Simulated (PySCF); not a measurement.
# TPSS/aug-cc-pVTZ run of BeH2 (beryllium dihydride)

Aim: the energy change on altering one bond length of BeH2 (beryllium dihydride) at TPSS/aug-cc-pVTZ, from 2 runs. The job is set up through a Python script.

The calculation is run with PySCF 2.14.0.

3 further runs of the same task are left out: 3 set aside as unsound or not needed. Runs told in other sessions of the task aren't counted.

### 1 The molecule

The species is BeH2 (3 atoms), meant as a singlet with charge 0. SMILES: `[BeH2]`. The shape comes from GFN2-xTB, which is rough for such elements, and wasn't checked as a minimum.

Bond lengths: Be1–H2 1.279 Å, Be1–H3 1.280 Å. Angles: H2–Be1–H3 179.9°.

### 2 The energy at TPSS/aug-cc-pVTZ

Input file run.py:

```python
from pyscf import gto, dft

mol = gto.Mole()
mol.atom = '''
Be       0.000610      -0.000320       0.000290
H        0.710620       0.942160       0.493580
H       -0.711220      -0.941840      -0.493870
'''
mol.verbose = 3
mol.basis = 'aug-cc-pvtz'
mol.spin = 0
mol.max_memory = 1860
mol.charge = 0
mol.build()

calc0 = dft.RKS(mol, xc='tpss')
calc0.grids.level = 5
calc0.conv_tol = 1e-10
calc0.kernel()
if not calc0.converged:
    calc0 = calc0.newton().run(calc0.mo_coeff, calc0.mo_occ)

etot = calc0.e_tot
print('E(%s) = %.9f' % ('TPSS', etot))
```

Run with:

```sh
OMP_NUM_THREADS=1 python run.py
```

Log:

```text
converged SCF energy = -15.9207357274625
E(TPSS) = -15.920735727
```

Run time: 9 s. Hardware: 1 thread of Arm Neoverse V1, shared host; peak memory 0.47 GiB.

### 3 The distorted shape

Input file run.py:

```python
from pyscf import gto, dft

mol = gto.M(
    atom='Be -0.851405 -1.131300 -0.591660; H 0.710620 0.942160 0.493580; H -1.563235 -2.072820 -1.085820',
    max_memory=1860,
    charge=0,
    basis='aug-cc-pvtz',
    verbose=4,
)

ks = dft.RKS(mol)
ks.xc = 'tpss'
ks.conv_tol = 1e-10
ks.grids.level = 5
ks.kernel()
if not ks.converged:
    ks = ks.newton().run(ks.mo_coeff, ks.mo_occ)

e_final = ks.e_tot
print('E(%s) = %.9f' % ('TPSS', e_final))
```

Run with:

```sh
OMP_NUM_THREADS=1 python run.py
```

Log:

```text
PySCF version 2.14.0

[INPUT] num. atoms = 3
[INPUT] num. electrons = 6
[INPUT] charge = 0
[INPUT] spin (= nelec alpha-beta = 2S) = 0
[INPUT] symmetry False subgroup None
[INPUT] Mole.unit = angstrom
[INPUT] Symbol           X                Y                Z      unit          X                Y                Z       unit  Magmom
[INPUT]  1 Be    -0.851405000000  -1.131300000000  -0.591660000000 AA   -1.608922271085  -2.137847164720  -1.118075358860 Bohr   0.0
[INPUT]  2 H      0.710620000000   0.942160000000   0.493580000000 AA    1.342877178638   1.780424365520   0.932731020563 Bohr   0.0
[INPUT]  3 H     -1.563235000000  -2.072820000000  -1.085820000000 AA   -2.954086018334  -3.917062105521  -2.051902420575 Bohr   0.0

nuclear repulsion = 2.53577187453084
number of shells = 31
number of NR pGTOs = 109
number of NR cGTOs = 92
basis = aug-cc-pvtz
ecp = {}

******** <class 'pyscf.dft.rks.RKS'> ********
method = RKS
initial guess = minao
damping factor = 0
level_shift factor = 0
DIIS = <class 'pyscf.scf.diis.CDIIS'>
diis_start_cycle = 1
diis_space = 8
diis_damp = 0
SCF conv_tol = 1e-10
SCF conv_tol_grad = None
SCF max_cycles = 50
direct_scf = True
direct_scf_tol = 1e-13
XC library pyscf.dft.libxc version 7.0.0
    S. Lehtola, C. Steigemann, M. J.T. Oliveira, and M. A.L. Marques.,  SoftwareX 7, 1–5 (2018)
XC functionals = tpss
    J. Tao, J. P. Perdew, V. N. Staroverov, and G. E. Scuseria.,  Phys. Rev. Lett. 91, 146401 (2003)
    J. Tao, J. P. Perdew, V. N. Staroverov, and G. E. Scuseria.,  Phys. Rev. Lett. 91, 146401 (2003)
radial grids:
    Treutler-Ahlrichs [JCP 102, 346 (1995); DOI:10.1063/1.469408] (M4) radial grids

becke partition: Becke, JCP 88, 2547 (1988); DOI:10.1063/1.454033
pruning grids: <function nwchem_prune>
grids dens level: 5
symmetrized grids: False
atomic radii adjust function: <function treutler_atomic_radii_adjust>
small_rho_cutoff = 0
Set gradient conv threshold to 1e-05
Initial guess from minao.
tot grids = 89200
init E= -15.6567718731827
  HOMO = -0.224611575143864  LUMO = -0.123995556808042  gap/eV = 2.73790
cycle= 1 E= -15.748323580945  delta_E= -0.0916  |g|= 0.242  |ddm|= 0.995
  HOMO = -0.206215881456629  LUMO = -0.119926690080717  gap/eV = 2.34805
cycle= 2 E= -15.5467422797059  delta_E= 0.202  |g|= 0.399  |ddm|= 0.882
  HOMO = -0.210872545423653  LUMO = -0.101771756906401  gap/eV = 2.96878
cycle= 3 E= -15.7732602715222  delta_E= -0.227  |g|= 0.126  |ddm|= 0.825
  HOMO = -0.205411542382534  LUMO = -0.108424415914519  gap/eV = 2.63915
cycle= 4 E= -15.7888562139051  delta_E= -0.0156  |g|= 0.0269  |ddm|= 0.164
  HOMO = -0.213400934088465  LUMO = -0.115342100322517  gap/eV = 2.66832
cycle= 5 E= -15.7888446244684  delta_E= 1.16e-05  |g|= 0.0229  |ddm|= 0.0363
  HOMO = -0.211771298469881  LUMO = -0.115170643043285  gap/eV = 2.62864
cycle= 6 E= -15.7893209800021  delta_E= -0.000476  |g|= 0.00457  |ddm|= 0.0311
  HOMO = -0.212028761067057  LUMO = -0.115781722213662  gap/eV = 2.61902
cycle= 7 E= -15.7893360349469  delta_E= -1.51e-05  |g|= 0.0017  |ddm|= 0.00495
  HOMO = -0.211961917022414  LUMO = -0.115817498774713  gap/eV = 2.61622
cycle= 8 E= -15.7893384780411  delta_E= -2.44e-06  |g|= 0.000399  |ddm|= 0.00169
  HOMO = -0.211928565455024  LUMO = -0.115810907900064  gap/eV = 2.61549
cycle= 9 E= -15.7893386200583  delta_E= -1.42e-07  |g|= 3.9e-05  |ddm|= 0.000474
  HOMO = -0.211928478780292  LUMO = -0.115813036918234  gap/eV = 2.61543
cycle= 10 E= -15.7893386214253  delta_E= -1.37e-09  |g|= 1.08e-06  |ddm|= 4.92e-05
  HOMO = -0.211928145247011  LUMO = -0.115812804294604  gap/eV = 2.61543
cycle= 11 E= -15.7893386214263  delta_E= -1.04e-12  |g|= 7.6e-08  |ddm|= 1.77e-06
  HOMO = -0.211928137466706  LUMO = -0.115812806750303  gap/eV = 2.61543
Extra cycle  E= -15.7893386214262  delta_E= 8.17e-14  |g|= 1.88e-07  |ddm|= 2.96e-07
converged SCF energy = -15.7893386214262
E(TPSS) = -15.789338621
```

Wall time 14 s (1 thread of Arm Neoverse V1, shared host); peak memory 0.47 GiB.

### 4 Results

Level: TPSS/aug-cc-pVTZ.

```
                                                          quantity         value
                                         first shape: total energy  -15.92074 Eh
                                        first shape: dipole moment        0.00 D
                                          first shape: HOMO energy      -7.84 eV
                                          first shape: LUMO energy      -1.32 eV
                                        first shape: HOMO–LUMO gap       6.52 eV
                                     distorted shape: total energy  -15.78934 Eh
                                    distorted shape: dipole moment        2.58 D
                                      distorted shape: HOMO energy      -5.77 eV
                                      distorted shape: LUMO energy      -3.15 eV
                                    distorted shape: HOMO–LUMO gap       2.62 eV
energy change with the Be1–H2 bond stretched from 1.279 to 2.814 Å      3.575 eV
```

In words: One bond (distorted shape) is far stretched, which a spin-restricted single reference describes badly; a broken-symmetry solution may lie lower. With the Be1–H2 bond stretched from 1.279 to 2.814 Å the energy rises by 3.58 eV (82 kcal/mol). The first shape isn't relaxed at this level, so the change isn't measured from a minimum. A restricted reference can't describe the breaking bond well at this length. Mulliken charges (distorted shape) run from -0.23 on H2 to +0.14 on H3; in a basis this large or diffuse they mean little.
